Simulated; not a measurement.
**Ge: Cu on a Ge site**

What does Cu on a Ge site do to the electrons of Ge (P6_3/mmc host)? The defect is relaxed in a supercell and its densities are compared with the perfect crystal's.

Computed with an electronic-structure code (DFT PBE, scalar-relativistic, plane waves, PAW, unless a step's input says otherwise).

## Step 1: The system as given

The structure is hexagonal, space group P6_3/mmc (No. 194). The conventional cell has a = 3.998 Å, b = 3.998 Å, c = 6.599 Å, α = 90.00°, β = 90.00°, γ = 120.00°. Around Ge (site symmetry 3m) lie 4 Ge at 2.45 to 2.47 Å.

Structure file:

```
CELL_PARAMETERS angstrom
-5.99638 3.46201 6.59938
5.99638 -3.46201 6.59938
5.99638 10.38603 -6.59938
ATOMIC_POSITIONS crystal
Ge 0.69812 0.36478 0.00000
Ge 0.19812 0.86478 0.00000
Ge 0.03145 0.19812 0.16667
Ge 0.53145 0.69812 0.16667
Ge 0.36478 0.03145 0.33333
Ge 0.86478 0.53145 0.33333
Ge 0.69812 0.86478 0.50000
Ge 0.19812 0.36478 0.50000
Ge 0.03145 0.69812 0.66667
Ge 0.53145 0.19812 0.66667
Ge 0.36478 0.53145 0.83333
Ge 0.86478 0.03145 0.83333
Ge 0.11478 0.44812 0.00000
Ge 0.61478 0.94812 0.00000
Ge 0.44812 0.28145 0.16667
Ge 0.94812 0.78145 0.16667
Ge 0.78145 0.11478 0.33333
Ge 0.28145 0.61478 0.33333
Ge 0.11478 0.94812 0.50000
Ge 0.61478 0.44812 0.50000
Ge 0.44812 0.78145 0.66667
Ge 0.94812 0.28145 0.66667
Ge 0.78145 0.61478 0.83333
Ge 0.28145 0.11478 0.83333
Ge 0.38522 0.05188 0.00000
Ge 0.88522 0.55188 0.00000
Ge 0.71855 0.88522 0.16667
Ge 0.21855 0.38522 0.16667
Ge 0.05188 0.71855 0.33333
Ge 0.55188 0.21855 0.33333
Ge 0.38522 0.55188 0.50000
Ge 0.88522 0.05188 0.50000
Ge 0.71855 0.38522 0.66667
Ge 0.21855 0.88522 0.66667
Ge 0.05188 0.21855 0.83333
Ge 0.55188 0.71855 0.83333
Ge 0.80188 0.13522 0.00000
Ge 0.30188 0.63522 0.00000
Ge 0.13522 0.96855 0.16667
Ge 0.63522 0.46855 0.16667
Ge 0.46855 0.80188 0.33333
Ge 0.96855 0.30188 0.33333
Ge 0.80188 0.63522 0.50000
Ge 0.30188 0.13522 0.50000
Ge 0.13522 0.46855 0.66667
Ge 0.63522 0.96855 0.66667
Ge 0.46855 0.30188 0.83333
Ge 0.96855 0.80188 0.83333
```

The runs take a perfect supercell of 48 atoms; the defect goes to fractional position (0.698, 0.365, 0.000).

## Step 2: The perfect supercell

File input.yaml:

```yaml
crystal:
  lattice:
    - [-5.996379, 3.462011, 6.599378]
    - [5.996379, -3.462011, 6.599378]
    - [5.996379, 10.386033, -6.599378]
  atoms:
    - { symbol: Ge, position: [0.698117, 0.364784, 0.0] }
    - { symbol: Ge, position: [0.198117, 0.864784, 0.0] }
    - { symbol: Ge, position: [0.03145, 0.198117, 0.166667] }
    - { symbol: Ge, position: [0.53145, 0.698117, 0.166667] }
    - { symbol: Ge, position: [0.364784, 0.031451, 0.333333] }
    - { symbol: Ge, position: [0.864784, 0.531451, 0.333333] }
    - { symbol: Ge, position: [0.698117, 0.864784, 0.5] }
    - { symbol: Ge, position: [0.198117, 0.364784, 0.5] }
    - { symbol: Ge, position: [0.03145, 0.698117, 0.666667] }
    - { symbol: Ge, position: [0.53145, 0.198117, 0.666667] }
    - { symbol: Ge, position: [0.364784, 0.531451, 0.833333] }
    - { symbol: Ge, position: [0.864784, 0.031451, 0.833333] }
    - { symbol: Ge, position: [0.114784, 0.448117, 0.0] }
    - { symbol: Ge, position: [0.614784, 0.948117, 0.0] }
    - { symbol: Ge, position: [0.448117, 0.28145, 0.166667] }
    - { symbol: Ge, position: [0.948117, 0.78145, 0.166667] }
    - { symbol: Ge, position: [0.781451, 0.114784, 0.333333] }
    - { symbol: Ge, position: [0.281451, 0.614784, 0.333333] }
    - { symbol: Ge, position: [0.114784, 0.948117, 0.5] }
    - { symbol: Ge, position: [0.614784, 0.448117, 0.5] }
    - { symbol: Ge, position: [0.448117, 0.78145, 0.666667] }
    - { symbol: Ge, position: [0.948117, 0.28145, 0.666667] }
    - { symbol: Ge, position: [0.781451, 0.614784, 0.833333] }
    - { symbol: Ge, position: [0.281451, 0.114784, 0.833333] }
    - { symbol: Ge, position: [0.385216, 0.051883, 0.0] }
    - { symbol: Ge, position: [0.885216, 0.551883, 0.0] }
    - { symbol: Ge, position: [0.718549, 0.885216, 0.166667] }
    - { symbol: Ge, position: [0.218549, 0.385216, 0.166667] }
    - { symbol: Ge, position: [0.051883, 0.71855, 0.333333] }
    - { symbol: Ge, position: [0.551883, 0.21855, 0.333333] }
    - { symbol: Ge, position: [0.385216, 0.551883, 0.5] }
    - { symbol: Ge, position: [0.885216, 0.051883, 0.5] }
    - { symbol: Ge, position: [0.718549, 0.385216, 0.666667] }
    - { symbol: Ge, position: [0.218549, 0.885216, 0.666667] }
    - { symbol: Ge, position: [0.051883, 0.21855, 0.833333] }
    - { symbol: Ge, position: [0.551883, 0.71855, 0.833333] }
    - { symbol: Ge, position: [0.801883, 0.135216, 0.0] }
    - { symbol: Ge, position: [0.301883, 0.635216, 0.0] }
    - { symbol: Ge, position: [0.135216, 0.968549, 0.166667] }
    - { symbol: Ge, position: [0.635216, 0.468549, 0.166667] }
    - { symbol: Ge, position: [0.46855, 0.801883, 0.333333] }
    - { symbol: Ge, position: [0.96855, 0.301883, 0.333333] }
    - { symbol: Ge, position: [0.801883, 0.635216, 0.5] }
    - { symbol: Ge, position: [0.301883, 0.135216, 0.5] }
    - { symbol: Ge, position: [0.135216, 0.468549, 0.666667] }
    - { symbol: Ge, position: [0.635216, 0.968549, 0.666667] }
    - { symbol: Ge, position: [0.46855, 0.301883, 0.833333] }
    - { symbol: Ge, position: [0.96855, 0.801883, 0.833333] }
basis:
  ecutwfc: 420
  fft_grid_basis: typed
kpoints:
  mp_grid: { grid: [2, 2, 2] }
hamiltonian:
  xc: pbe
  pseudopotentials: { kind: paw }
scf:
  occupations: { method: gaussian, width: 0.05 }
output:
  forces: true
  stress: false
  eigenvalues: true
  bader: false
  write_density: true
  volumetric_format: npy
```

Run with:

```sh
> dft run input.yaml --threads 8 --pin off --max-ram 16384MiB --backend cpu --events-out ev --progress --plain --runs-dir out
```

Output, cut to the lines that bear on the results:

```text
Warning: the atoms were moved onto the symmetric positions of the space group found under crystal.symmetry.tolerance 1.0e-5 (fractional; no operation is sought that the atoms, as they stand in a round, miss by more than twice it, and no atom is moved by as much as it), and the run uses [...]
Warning: RAYON_NUM_THREADS=8 ignored (pool sized by the plan → 8); use --threads N
[...]
Pseudopotentials: kind: paw
Pseudopotential: Ge, paw, valence charge 14, recommended cutoff 420 eV (normal), Ge.paw
Functional definition: PBE
[...]
Crystal: 48 atoms, lattice volume = 1096.000 Å³
Basis set: ecut = 420 eV, 21365 PW (Γ), exchange–correlation on 128×128×192 points (8 copies of the dense FFT grid, shifted against one another)
Bands: 404, of which v1, the nominal top of the filled ones, is band 336 counted from 1 (335 counted from 0)
Symmetry: 96 space group operations
[...]
SCF iter   7: F=-206157.830219 eV  HF=-206157.830220 eV  |F-HF|=3.67e-9  |Δ(HF+E_count)|=   1.01e-7  Δρ=5.53e-7  dr2=2.11e-9  ethr=1.42e-11  ⟨swp⟩=3.0  Hψ=5325  notcnv=0
[...]
SCF converged after 7 iterations
Free energy (F): -206157.830219 eV
[...]
E sigma→0 (E₀):  -206157.829174 eV
Entropy (-TS):   -0.002092 eV (-0.044 meV/atom)
Fermi energy:    8.562844 eV
[...]
--- Forces (eV/Å), atoms counted from 1 ---
  atom   1  Ge    -0.01421914     0.00820942     0.03752601
  atom   2  Ge    -0.01421914     0.00820942     0.03752601
  atom   3  Ge    -0.01421914     0.00820942     0.03752601
  atom   4  Ge    -0.01421914     0.00820942     0.03752601
  atom   5  Ge    -0.01421914     0.00820942     0.03752601
  atom   6  Ge    -0.01421914     0.00820942     0.03752601
  atom   7  Ge    -0.01421914     0.00820942     0.03752601
  atom   8  Ge    -0.01421914     0.00820942     0.03752601
[...]
--- Band table (eV; the first three rows and the last of 5) ---
[...]
```

It took 22 s on 8 threads of Arm Neoverse V2, shared host; peak memory 8.9 GiB.

## Step 3: Relaxing the defect cell


Edit input.yaml of step 2 so:

```diff
@@ -6,3 +6,3 @@
   atoms:
-    - { symbol: Ge, position: [0.698117, 0.364784, 0.0] }
+    - { symbol: Cu, position: [0.6956613288, 0.3665051338, -0.0050637842], spin: 0.5 }
     - { symbol: Ge, position: [0.198117, 0.864784, 0.0] }
@@ -31,3 +31,3 @@
     - { symbol: Ge, position: [0.385216, 0.051883, 0.0] }
-    - { symbol: Ge, position: [0.885216, 0.551883, 0.0] }
+    - { symbol: Ge, position: [0.8822510791, 0.5456142284, -0.0022050614], spin: 0.5 }
     - { symbol: Ge, position: [0.718549, 0.885216, 0.166667] }
@@ -42,6 +42,6 @@
     - { symbol: Ge, position: [0.551883, 0.71855, 0.833333] }
-    - { symbol: Ge, position: [0.801883, 0.135216, 0.0] }
+    - { symbol: Ge, position: [0.794927578, 0.1383600663, 0.0035139938], spin: 0.5 }
     - { symbol: Ge, position: [0.301883, 0.635216, 0.0] }
     - { symbol: Ge, position: [0.135216, 0.968549, 0.166667] }
-    - { symbol: Ge, position: [0.635216, 0.468549, 0.166667] }
+    - { symbol: Ge, position: [0.6340303444, 0.4679095423, 0.1658976611], spin: 0.5 }
     - { symbol: Ge, position: [0.46855, 0.801883, 0.333333] }
@@ -52,4 +52,6 @@
     - { symbol: Ge, position: [0.635216, 0.968549, 0.666667] }
-    - { symbol: Ge, position: [0.46855, 0.301883, 0.833333] }
+    - { symbol: Ge, position: [0.4645926361, 0.3013296752, 0.8314932941], spin: 0.5 }
     - { symbol: Ge, position: [0.96855, 0.801883, 0.833333] }
+magnetization:
+  spin_polarized: true
 basis:
@@ -67,5 +69,10 @@
   stress: false
-  eigenvalues: true
+  eigenvalues: false
   bader: false
-  write_density: true
+  write_density: false
   volumetric_format: npy
+  populations: true
+relax:
+  adjacent_minimum: "off"
+  max_steps: 30
+  f_tol: 0.05
```

Run with:

```sh
> dft run input.yaml --threads 8 --pin off --max-ram 16384MiB --backend cpu --events-out ev --progress --plain --runs-dir out
```

Output:

```text
settings of this run that can trade accuracy for cost: output.eigenvalues: false. Do not mix this run's numbers with those of runs without the same settings; the input reference describes each key
Warning: RAYON_NUM_THREADS=8 ignored (pool sized by the plan → 8); use --threads N
Engine: dft, aarch64-unknown-linux-gnu
Pseudopotentials: kind: paw
Pseudopotential: Cu, paw, valence charge 19, recommended cutoff 420 eV (normal), Cu.paw
Pseudopotential: Ge, paw, valence charge 14, recommended cutoff 420 eV (normal), Ge.paw
Functional definition: PBE
  parameter kappa = 0.804
  parameter beta = 0.06672455060314922
  exchange = pbe_x(kappa = kappa, mu = beta*pi^2/3)
  correlation = pbe_c(beta = beta)
Crystal: 48 atoms, lattice volume = 1096.000 Å³
Basis set: ecut = 420 eV, 21365 PW (Γ), exchange–correlation on 128×128×192 points (8 copies of the dense FFT grid, shifted against one another)
Bands: 408, of which v1, the nominal top of the filled ones, is band 339 counted from 1 (338 counted from 0)
Symmetry: 1 space group operations
Space group: P1 (ITA 1), of the structure as read, at distance tolerance 1.0e-4 Å
Magnetic group: BNS 1.1 (UNI 1), of the structure as read, at distance tolerance 1.0e-4 Å
k-points: 8
Non-local potential: Cu, projectors of the file, l = 0: 3, l = 1: 2, l = 2: 3, l = 3: 1
Non-local potential: Ge, projectors of the file, l = 0: 2, l = 1: 2, l = 2: 3, l = 3: 1
PAW form: soft (Blöchl's): semilocal exchange-correlation on the pseudo side does not see the compensation charge
PAW one-centre angular grid: Cu, 590 points (default); XC on 64 Gauss nodes
PAW one-centre angular grid: Ge, 590 points (default); XC on 64 Gauss nodes
Initial density: superposition of atomic densities (chi_scale 0.1, normalization cell)
Starting moments: Σ|m| = 2.5 μB on 5 of 48 sites
Initial wavefunctions: pseudopotential atomic-orbital guess
Functional: x = pbe(κ = 0.804, μ = 0.2195149727645171), c = pbe(β = 0.06672455060314922)
SCF iter   1: F=—  HF=-208489.485511 eV  |F-HF|=—  |Δ(HF+E_count)|=         —  Δρ=4.50e-2 (↑3.89e-2 ↓4.50e-2)  dr2=6.14e1  dr2_m=2.05e0  M=1.135 μB ∫|m|=1.180 μB  β_m=0.30  ethr=3.10e-3  ⟨swp⟩=6.0  Hψ=18696  notcnv=0  defer=225
preconditioner: auto → Kerker (q_TF=auto, 2.518 Å⁻¹)  [metal: Δε(μ)=0.011 eV  Ē_g=22.072 eV  σ=0.050 eV  W_gap=0.12  n_scr=300 (ndim 8)  ℏωp=29.0 eV  f_vac=0.009  D(μ)=14.02/eV (n_scr^D=76)]
spin=Collinear: Kerker preconditioning applied to the charge; magnetization (m = ρ↑ − ρ↓) channel mixes plain (no charge-response kernel on spin).
SCF iter   2: F=—  HF=-208490.417327 eV  |F-HF|=—  |Δ(HF+E_count)|=   9.32e-1  Δρ=3.16e-2 (↑1.99e-2 ↓3.16e-2)  dr2=1.69e1  dr2_m=1.58e0  M=0.183 μB ∫|m|=0.272 μB  β_m=0.30  ethr=3.10e-3  ⟨swp⟩=3.1  Hψ=12927  notcnv=0  defer=939
SCF iter   3: F=—  HF=-208487.215162 eV  |F-HF|=—  |Δ(HF+E_count)|=    3.20e0  Δρ=1.57e-2 (↑1.29e-2 ↓1.57e-2)  dr2=5.65e0  dr2_m=7.24e-1  M=0.234 μB ∫|m|=0.293 μB  β_m=0.30  ethr=2.50e-3  ⟨swp⟩=2.8  Hψ=12416  notcnv=0  defer=686
SCF iter   4: F=—  HF=-208488.854269 eV  |F-HF|=—  |Δ(HF+E_count)|=    1.64e0  Δρ=3.32e-2 (↑2.97e-2 ↓3.32e-2)  dr2=3.48e1  dr2_m=2.71e-1  M=0.820 μB ∫|m|=0.836 μB  β_m=0.30  ethr=8.35e-4  ⟨swp⟩=3.4  Hψ=12539  notcnv=0  defer=984
SCF iter   5: F=—  HF=-208486.756139 eV  |F-HF|=—  |Δ(HF+E_count)|=    2.10e0  Δρ=1.24e-2 (↑5.00e-3 ↓1.24e-2)  dr2=2.48e0  dr2_m=3.15e-1  M=0.168 μB ∫|m|=0.210 μB  β_m=0.30  ethr=8.35e-4  ⟨swp⟩=3.5  Hψ=12636  notcnv=0  defer=978
SCF iter   6: F=—  HF=-208486.684130 eV  |F-HF|=—  |Δ(HF+E_count)|=   7.20e-2  Δρ=7.55e-3 (↑2.89e-3 ↓7.55e-3)  dr2=8.49e-1  dr2_m=1.59e-1  M=0.151 μB ∫|m|=0.187 μB  β_m=0.30  ethr=3.66e-4  ⟨swp⟩=2.0  Hψ=7249  notcnv=0  defer=980
SCF iter   7: F=—  HF=-208486.629644 eV  |F-HF|=—  |Δ(HF+E_count)|=   5.45e-2  Δρ=3.82e-3 (↑2.17e-3 ↓3.82e-3)  dr2=1.32e-1  dr2_m=8.01e-2  M=0.147 μB ∫|m|=0.174 μB  β_m=0.30  ethr=1.25e-4  ⟨swp⟩=2.0  Hψ=6828  notcnv=0  defer=980
Mixer restart at iter 7: flushing history
[... 113 lines left out ...]
    - { symbol: Ge, position: [0.114432830563791, 0.9472451722048092, 0.4994164967739148] }
    - { symbol: Ge, position: [0.6147303746978044, 0.4475873090783309, 0.5002348984387052] }
    - { symbol: Ge, position: [0.4494497415360794, 0.7815818416762834, 0.6674393138731527] }
    - { symbol: Ge, position: [0.9474478032967333, 0.28082196215344735, 0.6673072808697684] }
    - { symbol: Ge, position: [0.7867942471261749, 0.6169459959176407, 0.8374386327537439] }
    - { symbol: Ge, position: [0.27950476954871617, 0.11587748764267888, 0.8327510683698766] }
    - { symbol: Ge, position: [0.3856620720199232, 0.05130833002320004, -0.0001632003654270936] }
    - { symbol: Ge, position: [0.8765623944789712, 0.5414017659607238, -8.987349231841246e-5] }
    - { symbol: Ge, position: [0.7193774302855414, 0.8831883166310974, 0.16590335294208575] }
    - { symbol: Ge, position: [0.21571515762598256, 0.38459491551329916, 0.16441101587243367] }
    - { symbol: Ge, position: [0.05002016321812908, 0.7178942634508639, 0.33092217881251457] }
    - { symbol: Ge, position: [0.551986778692092, 0.2174980670592221, 0.33294044242654336] }
    - { symbol: Ge, position: [0.3850390808522489, 0.551832479183303, 0.5000411206003876] }
    - { symbol: Ge, position: [0.8849926137083968, 0.051724286271277536, 0.4998220650582135] }
    - { symbol: Ge, position: [0.7188831593577922, 0.38691098862065315, 0.668816124036098] }
    - { symbol: Ge, position: [0.21885041778488445, 0.8844806601206552, 0.6667395537735613] }
    - { symbol: Ge, position: [0.05094825997289737, 0.22002047335991193, 0.8353576063761075] }
    - { symbol: Ge, position: [0.5535327344224488, 0.7173060988908198, 0.8338498468693206] }
    - { symbol: Ge, position: [0.7919470863873912, 0.1467795203397131, 0.00042618445489844836] }
    - { symbol: Ge, position: [0.3042233078012479, 0.636683744706539, -1.9379674099886945e-5] }
    - { symbol: Ge, position: [0.13516343439665424, 0.9705520218959482, 0.16680655141650833] }
    - { symbol: Ge, position: [0.6308988374064592, 0.4584670717078963, 0.15437766541534825] }
    - { symbol: Ge, position: [0.4679865614475641, 0.8001480588634369, 0.33287361936119747] }
    - { symbol: Ge, position: [0.9681918480396855, 0.30178158441112257, 0.3317122993279866] }
    - { symbol: Ge, position: [0.8001853250708163, 0.6334315021453896, 0.49729979558219706] }
    - { symbol: Ge, position: [0.30281302804333177, 0.13583509267280494, 0.5021507690955918] }
    - { symbol: Ge, position: [0.13464125895492665, 0.46749920357964503, 0.6668722379560459] }
    - { symbol: Ge, position: [0.636271727462393, 0.9703470078591973, 0.6683204805959441] }
    - { symbol: Ge, position: [0.47518494048627824, 0.3044088125009588, 0.844895073018333] }
    - { symbol: Ge, position: [0.9679681869086867, 0.8039202200933383, 0.832773768464977] }
--- Löwdin populations: 48 sites ---
  site symbol       q [e]    m [muB]
     0     Cu     18.3567    -0.0000
     1     Ge     13.9732     0.0000
     2     Ge     13.9689     0.0000
     3     Ge     13.9728    -0.0000
     4     Ge     13.9794    -0.0000
     5     Ge     13.9709     0.0000
     6     Ge     13.9749     0.0000
     7     Ge     13.9747    -0.0000
     8     Ge     13.9793    -0.0000
     9     Ge     13.9709     0.0000
    10     Ge     13.9726    -0.0000
    11     Ge     13.9687    -0.0000
    12     Ge     13.9723    -0.0000
    13     Ge     13.9744    -0.0000
    14     Ge     13.9751    -0.0000
    15     Ge     13.9663    -0.0000
    16     Ge     13.9757    -0.0000
    17     Ge     13.9774     0.0000
    18     Ge     13.9755     0.0000
    19     Ge     13.9755     0.0000
    20     Ge     13.9757     0.0000
    21     Ge     13.9773     0.0000
    22     Ge     13.9667    -0.0000
    23     Ge     13.9747    -0.0000
    24     Ge     13.9680    -0.0000
    25     Ge     14.2334    -0.0000
    26     Ge     13.9736    -0.0000
    27     Ge     13.9732    -0.0000
    28     Ge     13.9745    -0.0000
    29     Ge     13.9758    -0.0000
    30     Ge     13.9769     0.0000
    31     Ge     13.9769    -0.0000
    32     Ge     13.9744    -0.0000
    33     Ge     13.9758     0.0000
    34     Ge     13.9733     0.0000
    35     Ge     13.9733    -0.0000
    36     Ge     14.1855    -0.0000
    37     Ge     13.9766     0.0000
    38     Ge     13.9747    -0.0000
    39     Ge     14.1306    -0.0000
    40     Ge     13.9750    -0.0000
    41     Ge     13.9753    -0.0000
    42     Ge     13.9720     0.0000
    43     Ge     13.9720     0.0000
    44     Ge     13.9751     0.0000
    45     Ge     13.9752    -0.0000
    46     Ge     14.1342     0.0000
    47     Ge     13.9748    -0.0000
  spilling = 0.001596 (of n_electrons = 677.000000)
settings of this run that can trade accuracy for cost: output.eigenvalues: false. Do not mix this run's numbers with those of runs without the same settings; the input reference describes each key
```

Run time: 8.9 min. Hardware: 8 threads of Arm Neoverse V2, shared host; peak memory 12 GiB.

```
step  energy from step 1 (eV)  largest force component (eV/Å)
   1                    0.000                           0.848
   2                   -0.258                           0.273
   3                   -0.281                           0.050
   4                   -0.281                           0.050
   5                   -0.283                           0.026
```

[end of part 1 of 3]
